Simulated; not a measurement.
# BeNiI4: a trial structure relaxed, part 2 of 2

Aim: relax a trial structure of BeNiI4 and see where it ends.

DFT PBE, scalar-relativistic, plane waves, PAW.

**4. Relaxation on the finer mesh**

The end of the coarse run is made exact in the group found at a tolerance of 0.06 Å and reduced to its primitive cell.

input.yaml reads:

```yaml
crystal:
  lattice:
    - [5.5005244312, 0.0, 0.0]
    - [-2.7502622156, 4.7635938915, 0.0]
    - [0.0, 0.0, 7.7694810804]
  atoms:
    - { symbol: Be, position: [0.0, 0.0, 0.5] }
    - { symbol: Ni, position: [0.0, 0.0, 0.0], spin: 0.99 }
    - { symbol: I, position: [0.6666666667, 0.3333333333, 0.2409313102] }
    - { symbol: I, position: [0.3333333333, 0.6666666667, 0.7590686898] }
    - { symbol: I, position: [0.3333333333, 0.6666666667, 0.2409313102] }
    - { symbol: I, position: [0.6666666667, 0.3333333333, 0.7590686898] }
basis:
  ecutwfc: 420
kpoints:
  mp_grid: { grid: [12, 12, 6] }
hamiltonian:
  xc: pbe
scf:
  occupations: { method: gaussian, width: 0.1 }
output:
  forces: true
  stress: true
  eigenvalues: true
  populations: true
magnetization:
  spin_polarized: true
relax:
  adjacent_minimum: "off"
  f_tol: 0.01
  max_steps: 80
  cell: { stress_tol: 0.05 }
```

Launch:

```sh
> dft run input.yaml --threads 1 --pin off --max-ram 2560MiB --backend cpu --events-out ev --progress --plain --runs-dir out
```

The program printed:

```text
Warning: RAYON_NUM_THREADS=1 ignored (pool sized by the plan → 1); use --threads N
Engine: dft, aarch64-unknown-linux-gnu
Pseudopotentials: kind: paw
Pseudopotential: Be, paw, valence charge 2, recommended cutoff 420 eV (normal), Be.paw
Pseudopotential: Ni, paw, valence charge 18, recommended cutoff 420 eV (normal), Ni.paw
Pseudopotential: I, paw, valence charge 17, recommended cutoff 420 eV (normal), I.paw
Functional definition: PBE
  parameter kappa = 0.804
  parameter beta = 0.06672455060314922
  exchange = pbe_x(kappa = kappa, mu = beta*pi^2/3)
  correlation = pbe_c(beta = beta)
Crystal: 6 atoms, lattice volume = 203.578 Å³
Basis set: ecut = 420 eV, 3991 PW (Γ), exchange–correlation on 80×80×108 points (8 copies of the dense FFT grid, shifted against one another)
Bands: 54, of which v1, the nominal top of the filled ones, is band 44 counted from 1 (43 counted from 0)
Symmetry: 24 space group operations
Space group: P6/mmm (ITA 191), of the structure as read, at distance tolerance 5.9e-5 Å
Magnetic group: BNS 191.233 (UNI 1463), of the structure as read, at distance tolerance 5.9e-5 Å
k-points: 76 of 864
Non-local potential: Be, projectors of the file, l = 0: 2, l = 1: 2, l = 2: 1
Non-local potential: Ni, projectors of the file, l = 0: 3, l = 1: 2, l = 2: 3, l = 3: 1
Non-local potential: I, projectors of the file, l = 0: 2, l = 1: 2, l = 2: 2, l = 3: 2
PAW form: soft (Blöchl's): semilocal exchange-correlation on the pseudo side does not see the compensation charge
PAW one-centre angular grid: Be, 110 points (default); XC on 64 Gauss nodes
PAW one-centre angular grid: Ni, 590 points (default); XC on 64 Gauss nodes
PAW one-centre angular grid: I, 590 points (default); XC on 64 Gauss nodes
Starting moments: Σ|m| = 0.99 μB on 1 of 6 sites
Initial wavefunctions: pseudopotential atomic-orbital guess
Functional: x = pbe(κ = 0.804, μ = 0.2195149727645171), c = pbe(β = 0.06672455060314922)
SCF iter   1: F=—  HF=-35976.070218 eV  |F-HF|=—  |Δ(HF+E_count)|=         —  Δρ=8.86e-2 (↑4.70e-2 ↓8.86e-2)  dr2=4.30e1  dr2_m=8.42e-1  M=0.335 μB ∫|m|=0.375 μB  β_m=0.30  ethr=3.10e-3  ⟨swp⟩=9.0  Hψ=35165  notcnv=0  defer=13
Mixer restart at iter 1: flushing history
preconditioner: auto → Kerker (q_TF=auto, 2.372 Å⁻¹)  [metal: Δε(μ)=0.003 eV  Ē_g=7.141 eV  σ=0.100 eV  W_gap=0.02  n_scr=40 (ndim 8)  ℏωp=16.5 eV  f_vac=0.006  D(μ)=5.69/eV (n_scr^D=34)]
spin=Collinear: Kerker preconditioning applied to the charge; magnetization (m = ρ↑ − ρ↓) channel mixes plain (no charge-response kernel on spin).
SCF iter   2: F=—  HF=-35977.329826 eV  |F-HF|=—  |Δ(HF+E_count)|=    1.26e0  Δρ=1.26e-2 (↑1.18e-2 ↓1.26e-2)  dr2=2.07e0  dr2_m=1.03e-2  M=0.850 μB ∫|m|=0.894 μB  β_m=0.30  ethr=3.10e-3  ⟨swp⟩=3.5  Hψ=20485  notcnv=0  defer=291
SCF iter   3: F=—  HF=-35976.712997 eV  |F-HF|=—  |Δ(HF+E_count)|=   6.17e-1  Δρ=1.29e-2 (↑1.03e-2 ↓1.29e-2)  dr2=2.47e0  dr2_m=7.67e-3  M=0.789 μB ∫|m|=0.823 μB  β_m=0.42  ethr=2.36e-3  ⟨swp⟩=2.1  Hψ=12175  notcnv=0  defer=324
SCF iter   4: F=—  HF=-35976.656236 eV  |F-HF|=—  |Δ(HF+E_count)|=   5.68e-2  Δρ=4.62e-3 (↑4.48e-3 ↓4.62e-3)  dr2=6.98e-2  dr2_m=1.62e-3  M=0.783 μB ∫|m|=0.840 μB  β_m=0.54  ethr=2.36e-3  ⟨swp⟩=3.2  Hψ=11770  notcnv=0  defer=400
SCF iter   5: F=—  HF=-35976.699578 eV  |F-HF|=—  |Δ(HF+E_count)|=         —  Δρ=5.88e-3 (↑1.55e-3 ↓5.88e-3)  dr2=5.52e-2  dr2_m=1.07e-2  M=0.854 μB ∫|m|=0.911 μB  β_m=0.54  ethr=7.94e-5  ⟨swp⟩=2.0  Hψ=10896  notcnv=0  defer=417
Mixer restart at iter 5: flushing history
SCF iter   6: F=—  HF=-35976.729544 eV  |F-HF|=—  |Δ(HF+E_count)|=   3.00e-2  Δρ=1.73e-3 (↑1.73e-3 ↓1.42e-3)  dr2=4.13e-3  dr2_m=2.85e-3  M=0.848 μB ∫|m|=0.905 μB  β_m=0.58  ethr=6.27e-5  ⟨swp⟩=2.0  Hψ=15702  notcnv=0  defer=451
SCF iter   7: F=—  HF=-35976.729258 eV  |F-HF|=—  |Δ(HF+E_count)|=   2.86e-4  Δρ=6.74e-3 (↑8.73e-4 ↓6.74e-3)  dr2=9.50e-2  dr2_m=1.72e-2  M=0.933 μB ∫|m|=0.992 μB  β_m=0.32  ethr=4.70e-6  ⟨swp⟩=2.3  Hψ=16763  notcnv=0  defer=445
SCF iter   8: F=—  HF=-35976.731923 eV  |F-HF|=—  |Δ(HF+E_count)|=   2.67e-3  Δρ=1.44e-3 (↑9.20e-4 ↓1.44e-3)  dr2=5.01e-3  dr2_m=2.09e-3  M=0.918 μB ∫|m|=0.977 μB  β_m=0.61  ethr=4.70e-6  ⟨swp⟩=2.7  Hψ=15913  notcnv=0  defer=445
SCF iter   9: F=—  HF=-35976.731187 eV  |F-HF|=—  |Δ(HF+E_count)|=   7.36e-4  Δρ=5.39e-4 (↑1.31e-4 ↓5.39e-4)  dr2=4.18e-4  dr2_m=1.29e-4  M=0.902 μB ∫|m|=0.962 μB  β_m=0.81  ethr=4.70e-6  ⟨swp⟩=2.1  Hψ=13501  notcnv=0  defer=435
SCF iter  10: F=—  HF=-35976.731362 eV  |F-HF|=—  |Δ(HF+E_count)|=   1.75e-4  Δρ=2.11e-4 (↑4.45e-5 ↓2.11e-4)  dr2=8.02e-5  dr2_m=2.34e-5  M=0.900 μB ∫|m|=0.960 μB  β_m=0.90  ethr=4.74e-7  ⟨swp⟩=2.0  Hψ=11846  notcnv=0  defer=435
SCF iter  11: F=—  HF=-35976.731371 eV  |F-HF|=—  |Δ(HF+E_count)|=   8.54e-6  Δρ=4.49e-5 (↑1.40e-5 ↓4.49e-5)  dr2=7.95e-6  dr2_m=9.30e-7  M=0.899 μB ∫|m|=0.960 μB  β_m=0.89  ethr=9.12e-8  ⟨swp⟩=2.4  Hψ=14589  notcnv=0  defer=435
SCF iter  12: F=—  HF=-35976.731371 eV  |F-HF|=—  |Δ(HF+E_count)|=   3.46e-7  Δρ=2.22e-5 (↑8.72e-6 ↓2.22e-5)  dr2=2.62e-6  dr2_m=1.75e-7  M=0.899 μB ∫|m|=0.960 μB  β_m=0.95  ethr=9.03e-9  ⟨swp⟩=2.5  Hψ=14473  notcnv=0  defer=435
SCF iter  13: F=—  HF=-35976.731371 eV  |F-HF|=—  |Δ(HF+E_count)|=   4.43e-7  Δρ=5.22e-6 (↑5.22e-6 ↓4.27e-6)  dr2=3.42e-7  dr2_m=2.18e-8  M=0.898 μB ∫|m|=0.959 μB  β_m=0.97  ethr=2.98e-9  ⟨swp⟩=2.0  Hψ=10124  notcnv=0  defer=435
SCF iter  14: F=—  HF=-35976.731371 eV  |F-HF|=—  |Δ(HF+E_count)|=   8.28e-8  Δρ=7.45e-6 (↑2.10e-6 ↓7.45e-6)  dr2=1.14e-7  dr2_m=3.74e-8  M=0.898 μB ∫|m|=0.959 μB  β_m=0.99  ethr=3.89e-10  ⟨swp⟩=2.0  Hψ=10710  notcnv=0  defer=435
SCF iter  15: F=—  HF=-35976.731371 eV  |F-HF|=—  |Δ(HF+E_count)|=   3.78e-8  Δρ=6.04e-6 (↑1.14e-6 ↓6.04e-6)  dr2=8.32e-8  dr2_m=1.73e-8  M=0.897 μB ∫|m|=0.959 μB  β_m=0.99  ethr=1.30e-10  ⟨swp⟩=2.0  Hψ=9016  notcnv=0  defer=435
SCF iter  16: F=—  HF=-35976.731371 eV  |F-HF|=—  |Δ(HF+E_count)|=   3.00e-8  Δρ=9.31e-6 (↑2.34e-6 ↓9.31e-6)  dr2=2.08e-7  dr2_m=2.42e-8  M=0.897 μB ∫|m|=0.959 μB  β_m=0.67  ethr=9.45e-11  ⟨swp⟩=2.0  Hψ=15016  notcnv=0  defer=435  recentre
SCF iter  17: F=—  HF=-35976.731371 eV  |F-HF|=—  |Δ(HF+E_count)|=   1.39e-8  Δρ=2.03e-6 (↑9.30e-7 ↓2.03e-6)  dr2=1.31e-8  dr2_m=1.34e-9  M=0.897 μB ∫|m|=0.959 μB  β_m=0.65  ethr=9.45e-11  ⟨swp⟩=2.0  Hψ=14966  notcnv=0  defer=435
SCF iter  18: F=—  HF=-35976.731371 eV  |F-HF|=—  |Δ(HF+E_count)|=   5.29e-9  Δρ=5.88e-6 (↑2.49e-7 ↓5.88e-6)  dr2=8.11e-8  dr2_m=1.60e-8  M=0.897 μB ∫|m|=0.959 μB  β_m=0.82  ethr=1.49e-11  ⟨swp⟩=12.3  Hψ=35806  notcnv=0
SCF iter  19: F=-35976.731371 eV  HF=-35976.731371 eV  |F-HF|=9.08e-9  |Δ(HF+E_count)|=  8.88e-10  Δρ=1.93e-6 (↑2.29e-7 ↓1.93e-6)  dr2=9.93e-9  dr2_m=1.50e-9  M=0.897 μB ∫|m|=0.959 μB  ethr=1.49e-11  ⟨swp⟩=3.0  Hψ=16650  notcnv=0
SCF 1 converged in 19 iterations: F = -35976.731371 eV  dr2 = 9.93e-9
relax step   1: F+E_penalty+E_count = -35976.73137146 eV  Δ(F+E_penalty+E_count) = +0.000e0 eV  max|allowed force component| = 9.778e-3 eV/Å  Δτ_max = 0.0000 Å  P = -0.317 GPa  Ω = 203.578 Å³  (19 SCF iters, dr2 threshold 1.00e-7 eV, accepted)
[... 18 lines left out ...]
relax step   2: F+E_penalty+E_count = -35976.73502289 eV  Δ(F+E_penalty+E_count) = -3.651e-3 eV  max|allowed force component| = 8.989e-3 eV/Å  Δτ_max = 0.0019 Å  P = -0.068 GPa  Ω = 201.556 Å³  energy of the carried Pulay correction = +2.802e-4 eV  (9 SCF iters, dr2 threshold 4.91e-7 eV, accepted)
[... 15 lines left out ...]
relax step   3: F+E_penalty+E_count = -35976.73530473 eV  Δ(F+E_penalty+E_count) = -2.818e-4 eV  max|allowed force component| = 5.990e-3 eV/Å  Δτ_max = 0.0038 Å  P = -0.011 GPa  Ω = 200.936 Å³  energy of the carried Pulay correction = +3.634e-4 eV  (10 SCF iters, dr2 threshold 2.39e-8 eV, accepted)
[... 20 lines left out ...]
relax step   4: F+E_penalty+E_count = -35976.73493281 eV  Δ(F+E_penalty+E_count) = +3.719e-4 eV  max|allowed force component| = 5.971e-3 eV/Å  Δτ_max = 0.0000 Å  P = -0.010 GPa  Ω = 200.936 Å³  stress off target by 2.46e-2 GPa  SCF on the basis re-selected at this cell (its energy is not comparable with the rows above)  (15 SCF iters)
basis re-selected at this cell: Δ(F+E_penalty+E_count) = +3.719e-4 eV, ΔP = +0.001 GPa vs the last step (what re-selecting the basis moved, of the pressure what is left beyond the Pulay correction that the steps carried, after the strain that the cell walked since its last selection, with what the two solves' SCF thresholds leave and, on support functions, any second-order correction that the steps lacked; it is no measure of the basis error at this ecutwfc). This SCF's stress stands 2.46e-2 GPa from its target on what of the cell is left free (relax.cell.stress_tol is 5.00e-2 GPa) and its largest allowed force component is 5.97e-3 eV/Å (relax.f_tol is 1.00e-2 eV/Å): within both
SCF converged after 15 iterations
Magnetization: 0.8775 μB (44.4387 up, 43.5613 down)
Absolute magnetization: 0.9431 μB (∫|ρ↑−ρ↓|, with the PAW one-centre terms)
Spin contamination: 0.1223 ħ² per cell (⟨S²⟩ above its minimum at these occupations)
Per-site moments (μB) at R_I (Å): [(-0.0008840273535543695, 1.5451142492394994), (0.8462788454171254, 1.5122470670197536), (0.010303305561104892, 1.3020682145859357), (0.010303305561104821, 1.3020682145859357), (0.010303305561104944, 1.3020682145859357), (0.01030330556110485, 1.3020682145859357)]
Free energy (F): -35976.734933 eV
Harris-Foulkes:  -35976.734933 eV  (|F-HF|=7.28e-12)
Internal energy: -35976.689030 eV  (E = F + TS)
E sigma→0 (E₀):  -35976.711982 eV
Entropy (-TS):   -0.045902 eV (-7.650 meV/atom)
Fermi energy:    6.226371 eV
--- Per-component energies (eV) ---
  E_band       = -2015.383004
  E_kinetic    = 1047.188272
  E_local      = -13735.294387  (includes V_loc(G=0)·N_el)
  E_nonlocal   = 295.441353
  E_hartree    = 6609.677608
  E_xc         = -606.074479
  E_vxc        = -629.872038  (∫ρ·V_xc dr)
  E_paw        = -20964.416814  (= ΣΔE_a)
  E_vpaw       = -2212.202114  (= ΣTr[D̂ρ^β])
  E_aug_tail   = 0.000465  (compensation charges beyond the density's cutoff)
  E_ewald      = -8623.211048
  E_smearing   = -0.045902  (= −TS)
  E_closure    = 0.000000  (closes the sum)
  Σ components = -35976.734933   (vs F -35976.734933, Δ=0.00e0)
--- Forces (eV/Å), atoms counted from 1 ---
  atom   1  Be     0.00000000     0.00000000     0.00000000
  atom   2  Ni     0.00000000     0.00000000     0.00000000
  atom   3  I      0.00000000     0.00000000     0.00597110
  atom   4  I      0.00000000    -0.00000000    -0.00597110
  atom   5  I     -0.00000000    -0.00000000     0.00597110
  atom   6  I     -0.00000000    -0.00000000    -0.00597110
  max |Σ_I F_I| component: 6.94e-18 eV/Å
--- Stress (GPa, compression-positive) ---
       -0.002181       0.000000       0.000000
        0.000000      -0.002181       0.000000
        0.000000       0.000000      -0.024620
  P = ⅓ Tr σ = -0.0097 GPa (-0.097 kbar)
--- Band table (eV; the first three rows and the last of 152) ---
  k-point 0 ↑: bands = ["-96.2605", "-56.8441", "-56.6521", "-56.6521", "-39.2387", "-39.2387", "-39.2387", "-39.2387", "-39.2255", "-39.2255", "-39.2254", "-39.2254", "-39.0824", "-39.0824", "-39.0818", "-39.0818", "-39.0765", "-39.0765", "-39.0760", "-39.0760", "-39.0373", "-39.0349", "-39.0232", "-39.0208", "-7.7916", "-7.4171", "-5.4250", "-5.0954", "1.3483", "1.7586", "1.7586", "2.1975", "2.1975", "4.1140", "4.2984", "4.5633", "4.5633", "4.5907", "4.5907", "4.8769", "5.3169", "5.3169", "5.3783", "5.7573", "5.7573", "6.2791", "7.6332", "7.9572", "9.2381", "9.2381", "11.1284", "11.2574", "11.2574", "11.9153"]
[... 3 lines left out ...]
--- Relaxed structure (3 steps of the walk, 3 accepted, 1 SCFs on fresh bases) ---
  F+E_penalty+E_count = -35976.73493281 eV   max|allowed force component| = 5.971e-3 eV/Å   (the final SCF, on the basis selected at the relaxed cell)
  cell:  # Å, volume = 200.9361 Å³
    - [5.467268612323239, 0.0, 0.0]
    - [-2.7336343061616195, 4.734793507585221, 0.0]
    - [0.0, 0.0, 7.7622293288163045]
  atoms:
    - { symbol: Be, position: [3.5350865990761603e-35, -2.990149287431124e-35, 0.49999999999999994] }
    - { symbol: Ni, position: [3.657097927395509e-35, -3.0743788448235497e-35, -9.303085249117528e-21] }
    - { symbol: I, position: [0.6666666666666667, 0.33333333333333326, 0.24019859366174698] }
    - { symbol: I, position: [0.33333333333333326, 0.6666666666666665, 0.7598014063382529] }
    - { symbol: I, position: [0.33333333333333326, 0.6666666666666665, 0.24019859366174698] }
    - { symbol: I, position: [0.6666666666666667, 0.33333333333333326, 0.7598014063382529] }
--- Löwdin populations: 6 sites ---
  site symbol       q [e]    m [muB]
     0     Be      1.5757    -0.0073
     1     Ni     17.5124     0.8444
     2      I     17.1042     0.0130
     3      I     17.1042     0.0130
     4      I     17.1042     0.0130
     5      I     17.1042     0.0130
  spilling = 0.005627 (of n_electrons = 88.000000)
```

It took 11 min on 1 thread of Arm Neoverse V1, shared host; peak memory 1.2 GiB.

Step by step:

| step | E - E(step 1) (eV/cell) | largest force component (eV/Å) | pressure (GPa) | volume (Å³) |
| --- | --- | --- | --- | --- |
| 1 | 0.0000 | 0.0098 | -0.32 | 203.58 |
| 2 | -0.0037 | 0.0090 | -0.07 | 201.56 |
| 3 | -0.0039 | 0.0060 | -0.01 | 200.94 |
| 4 | -0.0036 | 0.0060 | -0.01 | 200.94 |

Step 1 is the start. Step 4 repeats the geometry before it on a plane-wave basis chosen anew for that cell, so its energy need not be comparable with the rows above.

|  | before | after | change |
| --- | --- | --- | --- |
| a (Å) | 5.501 | 5.467 | -0.6 % |
| b (Å) | 5.501 | 5.467 | -0.6 % |
| c (Å) | 7.769 | 7.762 | -0.1 % |
| volume (Å³/atom) | 33.93 | 33.49 | -1.3 % |
| shortest distance (Å) | 3.176 | 3.157 | -0.6 % |
| space group (0.01 Å) | P6/mmm | P6/mmm | same |

Forces and stress were held to the start's 24 operations: a distortion of lower symmetry was not tested.

Per atom:

| atom | moment in the atom's sphere (μB) | Löwdin electrons |
| --- | --- | --- |
| Be1 | 0.00 | 1.58 |
| Ni2 | 0.85 | 17.51 |
| I3 | 0.01 | 17.10 |
| I4 | 0.01 | 17.10 |
| I5 | 0.01 | 17.10 |
| I6 | 0.01 | 17.10 |

The Löwdin counts miss 0.50 of the 88 electrons, which the atomic orbitals do not span, so they are no charges.

**5. What came out**

The summary covers parts 1 to 2. Changes of volume or cell count from the first structure of part 1.

```
                              quantity                                                                       value
symmetry at the end (tolerance 0.05 Å)                                                space group P6/mmm (No. 191)
                     conventional cell  a = 5.467 Å, b = 5.467 Å, c = 7.762 Å, α = 90.00°, β = 90.00°, γ = 120.00°
                                volume                                                               33.49 Å³/atom
              energy over the elements                                                               +1.23 eV/atom
                       gap on the mesh                                                                none (metal)
                          total moment                                                                0.88 μB/cell
```

**Reading.** The space group P6/mmm (No. 191) is kept, and the volume per atom grows by 20.0 % from the first guess. With a positive formation energy it can't be a ground state. No finished test with a distortion of lower symmetry is shown, so the end may be a saddle point. The runs treat I without spin-orbit coupling. Other magnetic orders were not searched.
